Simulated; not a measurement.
# SiO2: a Si vacancy, part 2 of 4

Aim: put a Si vacancy into a supercell of SiO2, relax it, and see where its spin, its levels and any extra charge sit.

DFT PBE, scalar-relativistic, plane waves, PAW. The steps go on from the part before.

## 4. The neutral defect

input.yaml reads:

```yaml
crystal:
  lattice:
    - [10.217, 0.0, 0.0]
    - [0.0, 7.9579, 0.0]
    - [0.0, 0.0, 9.913]
  atoms:
    - { symbol: Si, position: [0.589529274, 0.8315842663, -0.0005402406] }
    - { symbol: Si, position: [0.1186740056, 0.3935846266, 0.754545196] }
    - { symbol: Si, position: [0.5934379822, 0.8292402022, 0.4996663581] }
    - { symbol: Si, position: [0.3813536785, 0.1121944303, -0.0010362384] }
    - { symbol: Si, position: [0.3879044367, 0.1096941486, 0.5013133697] }
    - { symbol: Si, position: [0.9015601477, 0.6473069788, 0.2456848665] }
    - { symbol: Si, position: [0.9146423555, 0.6801021175, 0.7584866982] }
    - { symbol: Si, position: [0.4033910958, 0.3172676358, 0.2487533966] }
    - { symbol: Si, position: [0.8824836814, 0.8971044639, 0.0085036871] }
    - { symbol: Si, position: [0.4126607411, 0.3317341976, 0.7489976809] }
    - { symbol: Si, position: [0.8864451979, 0.8849463211, 0.4963469664] }
    - { symbol: Si, position: [0.0897346493, 0.1841916236, 0.0137752376] }
    - { symbol: Si, position: [0.0944445776, 0.1783552834, 0.4961919901] }
    - { symbol: Si, position: [0.6066891347, 0.6103939769, 0.2489091842] }
    - { symbol: Si, position: [0.6233746814, 0.6124997457, 0.7512004133] }
    - { symbol: O, position: [0.0857724663, 0.235962786, 0.3349412083], spin: 0.71 }
    - { symbol: O, position: [0.5838311254, 0.6630596513, 0.0923819702] }
    - { symbol: O, position: [0.0738535122, 0.2408620106, 0.8550887912], spin: 0.06 }
    - { symbol: O, position: [0.5981447419, 0.6613566717, 0.5937948662] }
    - { symbol: O, position: [0.4319495966, 0.2669130408, 0.0928760506] }
    - { symbol: O, position: [0.429074562, 0.270985786, 0.5932427859] }
    - { symbol: O, position: [0.9163640782, 0.8073967833, 0.3478831432] }
    - { symbol: O, position: [0.9157448456, 0.8486714114, 0.8524219454] }
    - { symbol: O, position: [0.4219244306, 0.152514756, 0.3447286263] }
    - { symbol: O, position: [0.9172167354, 0.7286461843, 0.0958922232] }
    - { symbol: O, position: [0.4090808998, 0.1634734423, 0.8428390026] }
    - { symbol: O, position: [0.9283766458, 0.740745057, 0.6032479705] }
    - { symbol: O, position: [0.1047859006, 0.3730564305, 0.0878613726], spin: 0.71 }
    - { symbol: O, position: [0.0848500655, 0.3356756608, 0.6003527839] }
    - { symbol: O, position: [0.5736713151, 0.7719570322, 0.3436653036] }
    - { symbol: O, position: [0.5804721553, 0.7736003026, 0.8424853991] }
    - { symbol: O, position: [0.252823373, 0.3940469638, 0.2678003947], spin: 0.69 }
    - { symbol: O, position: [0.7256470772, 0.93672316, 0.0256642336] }
    - { symbol: O, position: [0.2750288095, 0.4337638734, 0.7684553555] }
    - { symbol: O, position: [0.7314647163, 0.9326181796, 0.5131928502] }
    - { symbol: O, position: [0.2261870471, 0.0778660336, 0.0289402539] }
    - { symbol: O, position: [0.2309822002, 0.0736906543, 0.5193351542] }
    - { symbol: O, position: [0.7600738686, 0.5554187659, 0.2677377888] }
    - { symbol: O, position: [0.7785248184, 0.573395121, 0.7779560111] }
    - { symbol: O, position: [0.4625478183, -0.0558578557, 0.0352939823] }
    - { symbol: O, position: [0.0237963792, 0.5129541241, 0.2726163491], spin: 0.71 }
    - { symbol: O, position: [0.4705515251, -0.0550975783, 0.5456654641] }
    - { symbol: O, position: [0.0390338206, 0.5623366575, 0.7933502938] }
    - { symbol: O, position: [-0.0333021449, 0.0627042867, 0.0530919208] }
    - { symbol: O, position: [-0.0298949756, 0.0551157373, 0.5206499536] }
    - { symbol: O, position: [0.5117009557, 0.4567932693, 0.2914343076] }
    - { symbol: O, position: [0.5368336739, 0.4483479165, 0.7892112124] }
magnetization:
  spin_polarized: true
basis:
  ecutwfc: 420
  fft_grid_basis: typed
kpoints:
  mp_grid: { grid: [1, 2, 1] }
hamiltonian:
  xc: pbe
  pseudopotentials: { kind: paw }
scf:
  occupations: { method: gaussian, width: 0.05 }
output:
  forces: true
  stress: false
  eigenvalues: true
  bader: true
  write_density: true
  volumetric_format: npy
  populations: true
```

On the command line:

```sh
dft run input.yaml --threads 4 --pin off --max-ram 10240MiB --backend cpu --events-out ev --progress --plain --runs-dir out
```

Output:

```text
Warning: RAYON_NUM_THREADS=4 ignored (pool sized by the plan → 4); use --threads N
Engine: dft, aarch64-unknown-linux-gnu
Pseudopotentials: kind: paw
Pseudopotential: Si, paw, valence charge 4, recommended cutoff 420 eV (normal), Si.paw
Pseudopotential: O, paw, valence charge 6, recommended cutoff 420 eV (normal), O.paw
Functional definition: PBE
  parameter kappa = 0.804
  parameter beta = 0.06672455060314922
  exchange = pbe_x(kappa = kappa, mu = beta*pi^2/3)
  correlation = pbe_c(beta = beta)
Crystal: 47 atoms, lattice volume = 805.985 Å³
Basis set: ecut = 420 eV, 15793 PW (Γ), exchange–correlation on 144×108×144 points (8 copies of the dense FFT grid, shifted against one another)
Bands: 175, of which v1, the nominal top of the filled ones, is band 126 counted from 1 (125 counted from 0)
Symmetry: 1 space group operations
Space group: P1 (ITA 1), of the structure as read, at distance tolerance 9.3e-5 Å
Magnetic group: BNS 1.1 (UNI 1), of the structure as read, at distance tolerance 9.3e-5 Å
k-points: 2
Non-local potential: Si, projectors of the file, l = 0: 2, l = 1: 2, l = 2: 2
Non-local potential: O, projectors of the file, l = 0: 2, l = 1: 2, l = 2: 1
PAW form: soft (Blöchl's): semilocal exchange-correlation on the pseudo side does not see the compensation charge
PAW one-centre angular grid: Si, 110 points (default); XC on 64 Gauss nodes
PAW one-centre angular grid: O, 110 points (default); XC on 64 Gauss nodes
Initial density: superposition of atomic densities (chi_scale 0.1, normalization cell, long waves kept (reshape's long-wave potential 0.35 eV rms))
Starting moments: Σ|m| = 2.88 μB on 5 of 47 sites
Initial wavefunctions: pseudopotential atomic-orbital guess
Functional: x = pbe(κ = 0.804, μ = 0.2195149727645171), c = pbe(β = 0.06672455060314922)
SCF iter   1: F=—  HF=-27758.621490 eV  |F-HF|=—  |Δ(HF+E_count)|=         —  Δρ=5.64e-2 (↑5.49e-2 ↓5.64e-2)  dr2=8.88e1  dr2_m=9.42e-1  M=4.000 μB ∫|m|=4.038 μB  β_m=0.30  ethr=3.10e-3  ⟨swp⟩=6.0  Hψ=3018  notcnv=0  defer=78
preconditioner: auto → Resta (q_TF=auto, 2.248 Å⁻¹)  ε∞=2.5  [insulator: Δε(μ)=0.508 eV  Ē_g=17.225 eV  σ=0.050 eV  W_gap=1.00  n_scr=156 (ndim 8)  ℏωp=20.8 eV  f_vac=0.248  D(μ)=0.00/eV (n_scr^D=0)  ε∞_Penn≈2.5]
spin=Collinear: Resta preconditioning applied to the charge; magnetization (m = ρ↑ − ρ↓) channel mixes plain (no charge-response kernel on spin).
SCF iter   2: F=—  HF=-27736.982027 eV  |F-HF|=—  |Δ(HF+E_count)|=    2.16e1  Δρ=2.58e-2 (↑2.46e-2 ↓2.58e-2)  dr2=1.72e1  dr2_m=4.80e-1  M=4.000 μB ∫|m|=4.052 μB  β_m=1.00  ethr=3.10e-3  ⟨swp⟩=2.5  Hψ=1337  notcnv=0  defer=179
SCF iter   3: F=—  HF=-27733.531325 eV  |F-HF|=—  |Δ(HF+E_count)|=    3.45e0  Δρ=1.53e-2 (↑1.32e-2 ↓1.53e-2)  dr2=3.22e0  dr2_m=9.44e-2  M=4.000 μB ∫|m|=4.115 μB  β_m=0.30  ethr=3.10e-3  ⟨swp⟩=2.0  Hψ=1248  notcnv=0  defer=179
[... 7 lines left out ...]
spin-set hold released at iteration 9 (site moments contracting): the magnetisation degrees of freedom join the quasi-Newton model from the next iteration; the mixer history was flushed
[... 9 lines left out ...]
SCF iter  19: F=—  HF=-27733.479371 eV  |F-HF|=—  |Δ(HF+E_count)|=  6.08e-10  Δρ=3.31e-6 (↑8.52e-7 ↓3.31e-6)  dr2=1.31e-7  dr2_m=1.61e-8  M=4.000 μB ∫|m|=4.150 μB  β_m=0.58  ethr=3.97e-11  ⟨swp⟩=3.8  Hψ=1834  notcnv=0
SCF iter  20: F=—  HF=-27733.479371 eV  |F-HF|=—  |Δ(HF+E_count)|=   2.59e-9  Δρ=2.80e-6 (↑4.06e-7 ↓2.80e-6)  dr2=9.28e-8  dr2_m=1.38e-8  M=4.000 μB ∫|m|=4.150 μB  β_m=0.48  ethr=3.97e-11  ⟨swp⟩=1.5  Hψ=1817  notcnv=0
SCF iter  21: F=-27733.479371 eV  HF=-27733.479371 eV  |F-HF|=8.38e-9  |Δ(HF+E_count)|=   6.36e-9  Δρ=6.97e-7 (↑2.73e-7 ↓6.97e-7)  dr2=7.60e-9  dr2_m=8.06e-10  M=4.000 μB ∫|m|=4.150 μB  ethr=3.68e-11  ⟨swp⟩=3.0  Hψ=1362  notcnv=0
SCF 1 converged in 21 iterations: F = -27733.479371 eV  dr2 = 7.60e-9
SCF converged after 21 iterations
Magnetization: 4.0000 μB (128.0000 up, 124.0000 down)
Absolute magnetization: 4.1520 μB (∫|ρ↑−ρ↓|, with the PAW one-centre terms)
Spin contamination: 0.0154 ħ² per cell (⟨S²⟩ above its minimum at these occupations)
Per-site moments (μB) at R_I (Å): [(-9.127795982928625e-6, 0.6666278669665907), (-7.076382386012549e-5, 0.6668567611397548), (7.1702195384820235e-6, 0.6691498169888266), (-0.00010140629313848018, 0.665949231300655), (-9.49099475979715e-5, 0.6684642302011782), (0.00029316048353301207, 0.6714358765425948), (-1.655650684541399e-5, 0.6667877283426038), (0.0007407893384423458, 0.6693937548270407), (0.00020026781079140614, 0.6725120305693183), (-1.7418263647791466e-5, 0.6689157434614764), (0.00016777627969069602, 0.6680049795731647), (-0.00032989053627832107, 0.6736253667700169), (-0.0012878533404772146, 0.6695306444394247), (0.0002674414571714142, 0.6668834764006524), (-1.6067836751418253e-6, 0.6689879909492114), (0.7119323381516184, 0.6869268277400219), (0.000982891540460677, 0.6699568563278896), (0.060586495925761284, 0.6753127520080372), (0.00010788272495893905, 0.6717976218114543), (0.013213752004085215, 0.6693937548270407), (0.0010832665154385912, 0.67096372042911), (0.032390237471008075, 0.6702658584221046), (0.0006768444281673428, 0.6725120305693183), (0.015878607354659915, 0.6710366296100504), (0.01981049537818818, 0.6714358765425948), (0.00031412556936558, 0.6704923995831233), (0.0020800746429580096, 0.6677839223120127), (0.7099979940102117, 0.6929416905981977), (0.010644887616691304, 0.6706283112677013), (0.0006953887473830053, 0.6702408813316507), (0.00018220061662350175, 0.6705995940296959), (0.6868047007260129, 0.6872175770234833), (0.0030295749886637504, 0.6773075643820354), (0.0004898203135943553, 0.6744320917619141), (0.0029756353813220125, 0.6751750519387705), (0.01916519754318177, 0.6748159028165883), (0.025677077636411257, 0.6758575708999188), (0.009667448500945858, 0.6743028292574542), (0.0001686771268292717, 0.6752848338915641), (0.001708338913628718, 0.665949231300655), (0.7121179415361489, 0.6870461231320184), (0.0013632536157850187, 0.6684642302011782), (0.00028995206747740594, 0.6667877283426038), (0.0031652497415753027, 0.6736253667700169), (0.03419306746075771, 0.6680049795731647), (0.026688281631305075, 0.6668834764006524), (0.00016175523335397143, 0.6689157434614764)]
Free energy (F): -27733.479371 eV
Harris-Foulkes:  -27733.479371 eV  (|F-HF|=8.38e-9)
Internal energy: -27733.479371 eV  (E = F + TS)
E sigma→0 (E₀):  -27733.479371 eV
Fermi energy:    0.358433 eV
--- Per-component energies (eV) ---
  E_band       = -1777.459194
  E_kinetic    = 6346.121594
  E_local      = -22129.601194  (includes V_loc(G=0)·N_el)
  E_nonlocal   = 1897.312566
  E_hartree    = 8523.847068
  E_xc         = -3199.924888
  E_vxc        = -3728.850175  (∫ρ·V_xc dr)
  E_paw        = -12775.791254  (= ΣΔE_a)
  E_vpaw       = -1210.219924  (= ΣTr[D̂ρ^β])
  E_aug_tail   = 0.081557  (compensation charges beyond the density's cutoff)
  E_ewald      = -6395.524820
  E_smearing   = -0.000000  (= −TS)
  E_closure    = -0.000000  (closes the sum)
  Σ components = -27733.479371   (vs F -27733.479371, Δ=0.00e0)
--- Forces (eV/Å), atoms counted from 1 ---
  atom   1  Si     0.00176393    -0.00269483     0.00234916
  atom   2  Si     0.00201657     0.00284197     0.00683782
  atom   3  Si     0.00493926     0.00552344     0.00521294
  atom   4  Si     0.00642943     0.00749658     0.00324493
  atom   5  Si    -0.00805450     0.00136567     0.00235297
  atom   6  Si     0.00566179    -0.00045701     0.01011605
  atom   7  Si    -0.00130887     0.00149292     0.00074044
  atom   8  Si     0.00740189     0.00665136     0.00669958
  atom   9  Si    -0.00802023     0.00377000     0.00388171
  atom  10  Si    -0.00148871    -0.00409085     0.00573421
  atom  11  Si    -0.00934252     0.00742136    -0.00579035
  atom  12  Si    -0.01291596     0.00832498     0.00388629
  atom  13  Si     0.00001806    -0.00624849     0.01504415
  atom  14  Si     0.00105784    -0.00716090    -0.00246766
  atom  15  Si    -0.00555113     0.00170083     0.00374236
  atom  16  O      0.00451888     0.00831315    -0.01393395
  atom  17  O      0.00451805     0.00113584    -0.00107734
  atom  18  O     -0.00570286    -0.00748546    -0.02120753
  atom  19  O     -0.00032041     0.00876320    -0.00399630
  atom  20  O     -0.00102798    -0.00858563    -0.00115221
  atom  21  O      0.00056970    -0.00160524    -0.00438723
  atom  22  O      0.00071327     0.00190687     0.00594592
  atom  23  O      0.00170435    -0.00310502    -0.00244230
  atom  24  O      0.00239205     0.00271922     0.00242124
  atom  25  O     -0.00207275     0.00064123    -0.00573041
  atom  26  O     -0.00145862     0.00047917    -0.00518103
  atom  27  O      0.00331635    -0.00110866    -0.00165870
  atom  28  O      0.02347315    -0.00320016     0.01030527
  atom  29  O      0.00014413    -0.00796409    -0.01366814
  atom  30  O      0.00178543     0.00668304     0.00219750
  atom  31  O     -0.00037714    -0.00251094    -0.00538914
  atom  32  O      0.00841603     0.00643430    -0.00131807
  atom  33  O      0.00180287    -0.00590509     0.00182126
  atom  34  O     -0.00638151    -0.00034811    -0.00109043
  atom  35  O     -0.00348875    -0.00628179     0.00285290
  atom  36  O     -0.00974825    -0.01017990     0.00450418
  atom  37  O      0.00125644     0.00407190    -0.00337007
  atom  38  O      0.00110640    -0.00451468    -0.00537952
  atom  39  O     -0.00184368    -0.00284956    -0.00251232
  atom  40  O      0.00105024     0.00415104    -0.00453926
  atom  41  O     -0.00155006    -0.00589895     0.00310065
  atom  42  O     -0.00289315     0.00441490    -0.00680256
  atom  43  O     -0.00165141     0.00241429     0.00169031
  atom  44  O      0.00628004     0.00108231    -0.00244822
  atom  45  O     -0.00551976    -0.00771528     0.00688999
  atom  46  O      0.00052233     0.00355024     0.00352676
  atom  47  O     -0.00208829    -0.00342553     0.00046514
  max |Σ_I F_I| component: 5.19e-5 eV/Å
--- Band table (eV) ---
[... 4 lines left out ...]
--- Löwdin populations: 47 sites ---
  site symbol       q [e]    m [muB]
     0     Si      2.2006    -0.0001
     1     Si      2.1968    -0.0031
     2     Si      2.2013    -0.0001
     3     Si      2.1971    -0.0011
     4     Si      2.1983    -0.0013
     5     Si      2.2196    -0.0120
     6     Si      2.1992    -0.0001
     7     Si      2.2214    -0.0067
     8     Si      2.2009    -0.0010
     9     Si      2.1991    -0.0001
    10     Si      2.1932    -0.0009
    11     Si      2.2247    -0.0162
    12     Si      2.2126    -0.0151
    13     Si      2.1964    -0.0005
    14     Si      2.1998    -0.0000
    15      O      6.4030     0.9299
    16      O      6.7903     0.0013
    17      O      6.7696     0.0764
    18      O      6.7917     0.0001
    19      O      6.7830     0.0171
    20      O      6.7909     0.0014
    21      O      6.7829     0.0413
    22      O      6.7906     0.0009
    23      O      6.7815     0.0207
    24      O      6.7814     0.0254
    25      O      6.7916     0.0004
    26      O      6.7943     0.0026
    27      O      6.4042     0.9168
    28      O      6.7807     0.0130
    29      O      6.7916     0.0009
    30      O      6.7928     0.0002
    31      O      6.4185     0.8945
    32      O      6.7848     0.0039
    33      O      6.7855     0.0007
    34      O      6.7865     0.0038
    35      O      6.7749     0.0248
    36      O      6.7768     0.0324
    37      O      6.7815     0.0123
    38      O      6.7872     0.0002
    39      O      6.7797     0.0021
    40      O      6.3765     0.9412
    41      O      6.7786     0.0017
    42      O      6.7797     0.0004
    43      O      6.7703     0.0041
    44      O      6.7715     0.0427
    45      O      6.7729     0.0338
    46      O      6.7791     0.0002
  spilling = 0.013551 (of n_electrons = 252.000000)
--- Bader charges: 47 sites ---
  site symbol  charge [e]  shift [e]    m [muB]
     0     Si      3.2893     0.0103     0.0000
     1     Si      3.2896     0.0105    -0.0002
     2     Si      3.2891     0.0109     0.0000
     3     Si      3.2897     0.0105    -0.0002
     4     Si      3.2881     0.0109    -0.0001
     5     Si      3.2553     0.0108     0.0014
     6     Si      3.2912     0.0100     0.0000
     7     Si      3.2583     0.0108     0.0026
     8     Si      3.2849     0.0107     0.0002
     9     Si      3.2908     0.0108     0.0000
    10     Si      3.2947     0.0101     0.0004
    11     Si      3.2500     0.0107    -0.0010
    12     Si      3.2627     0.0105    -0.0013
    13     Si      3.2914     0.0105     0.0004
    14     Si      3.2894     0.0108     0.0000
    15      O     -0.8458     0.0027     0.9179
    16      O     -1.6449     0.0054     0.0012
    17      O     -1.6017     0.0052     0.0751
    18      O     -1.6463     0.0054     0.0001
    19      O     -1.6353     0.0055     0.0157
    20      O     -1.6450     0.0054     0.0014
    21      O     -1.6267     0.0053     0.0411
    22      O     -1.6437     0.0055     0.0009
    23      O     -1.6333     0.0055     0.0188
    24      O     -1.6300     0.0054     0.0240
    25      O     -1.6467     0.0054     0.0004
    26      O     -1.6480     0.0047     0.0027
    27      O     -0.8465     0.0027     0.9041
    28      O     -1.6363     0.0054     0.0115
    29      O     -1.6457     0.0054     0.0008
    30      O     -1.6463     0.0054     0.0002
    31      O     -0.8680     0.0027     0.8899
    32      O     -1.6422     0.0051     0.0037
    33      O     -1.6448     0.0055     0.0005
    34      O     -1.6439     0.0055     0.0038
    35      O     -1.6289     0.0055     0.0226
    36      O     -1.6268     0.0052     0.0310
    37      O     -1.6398     0.0055     0.0111
    38      O     -1.6458     0.0053     0.0002
    39      O     -1.6390     0.0047     0.0021
    40      O     -0.8183     0.0027     0.9337
    41      O     -1.6377     0.0054     0.0017
    42      O     -1.6389     0.0047     0.0005
    43      O     -1.6328     0.0054     0.0028
    44      O     -1.6201     0.0049     0.0434
    45      O     -1.6256     0.0050     0.0346
    46      O     -1.6398     0.0054     0.0002
  estimated error of the sums over rays = 5.2e-4 e
```

Wall time 2.2 min (4 threads of Arm Neoverse V2, shared host); peak memory 2.4 GiB.

Spin density, up less down.

Spin density, up less down in a lattice plane of the grid's cell (edges 7.96 and 9.91 Å, at 0.085 of the third edge), which holds Si and O.

Values in e/Å³, 12 rows by 10 columns:
```
 0.00  0.00  0.01  0.01  0.00  0.00  0.00  0.00  0.00  0.00
 0.00  0.00  0.11  0.02  0.00  0.00  0.00  0.00  0.00  0.00
 0.00  0.00  0.01  0.00  0.00  0.00  0.00  0.00  0.00  0.00
 0.00  0.00  0.00  0.01  0.00  0.00  0.00  0.00  0.00  0.00
 0.00  0.00  0.00  0.00  0.01  0.00  0.00  0.00  0.00  0.00
 0.00  0.00  0.00  0.00  0.00  0.00  0.00  0.00  0.00  0.00
 0.00  0.01  0.01  0.03  0.00  0.00  0.00  0.00  0.00  0.00
 0.00  0.05  0.97  0.79  0.00  0.01  0.02  0.00  0.00  0.00
 0.00  0.00  0.00  0.01  0.00  0.08  0.05  0.00  0.00  0.00
 0.00  0.00  0.00  0.05  0.10  0.00  0.01  0.00  0.00  0.00
 0.00  0.00 -0.01  0.02  0.92  0.00  0.00  0.00  0.00  0.00
 0.00  0.00  0.00  0.04  0.09  0.00  0.00  0.00  0.00  0.00
```
Columns run along the first of these edges and rows up along the second, over one cell in 10 and 12 even steps from the bottom left corner. Atoms in the plane (fractional): Si at (0.18, 0.01), Si at (0.18, 0.50), O at (0.24, 0.33), O at (0.24, 0.86), O at (0.34, 0.60).

*What does the spin density show?*

The supercell carries 4.0 μB. The unpaired spin is localised: about 90 % lies on the atoms within 3.2 Å of the site, which are 15 % of all atoms; mostly on four O atoms 1.5 Å from the site (90 % together).

Density of the defect cell less that of the perfect one in a lattice plane of the grid's cell (edges 7.96 and 9.91 Å, at 0.085 of the third edge), which holds Si and O.

Ten even steps from ' ' (-4.95 e/Å³) to '@' (4.12 e/Å³):
```
++++++++++++++++++++++++++++++++++++++++
++++====++%%**++++++++++++++++++++++++++
++++==  --@@%%**++++++****++++++++++++++
++++==::::++**++++++**%%##**++++++++++++
++++++++++++++++++++**##**++++++++++++++
++++++++++++++++++++++++++++++++++++++++
++++++++++==++****++++++++++++++++++++++
++++++++++----####++++++++++++++++++++++
==++++++++==--++**++++++++++++++++++++++
++++++++++++++++++++++++++++++++++++++++
++++++++++++++++++++++++++++++++++++++++
++++======**++++++++++++++++++++++++++++
++++==..--%%##++++++++++++++++++++++++++
++++==--++%%**++++++****++++++++++++++++
++++++++++++++++++++****++++++++++++++++
++++++++++++==++++++++++++++++++++++++++
++++++++++==--==**++++++++++++++++++++++
++++++++==::  ++@@**++++++++++++++++++++
==++++++==--::**%%**++++++++++++++++++++
++++++++++++++++++++++++++++++++++++++++
```
Columns run along the first of these edges and rows up along the second, over one cell in 20 and 20 even steps from the bottom left corner. Atoms in the plane (fractional): Si at (0.18, 0.01), Si at (0.18, 0.50), O at (0.24, 0.33), O at (0.24, 0.86), O at (0.34, 0.60).

(Continued in part 3 of 4.)
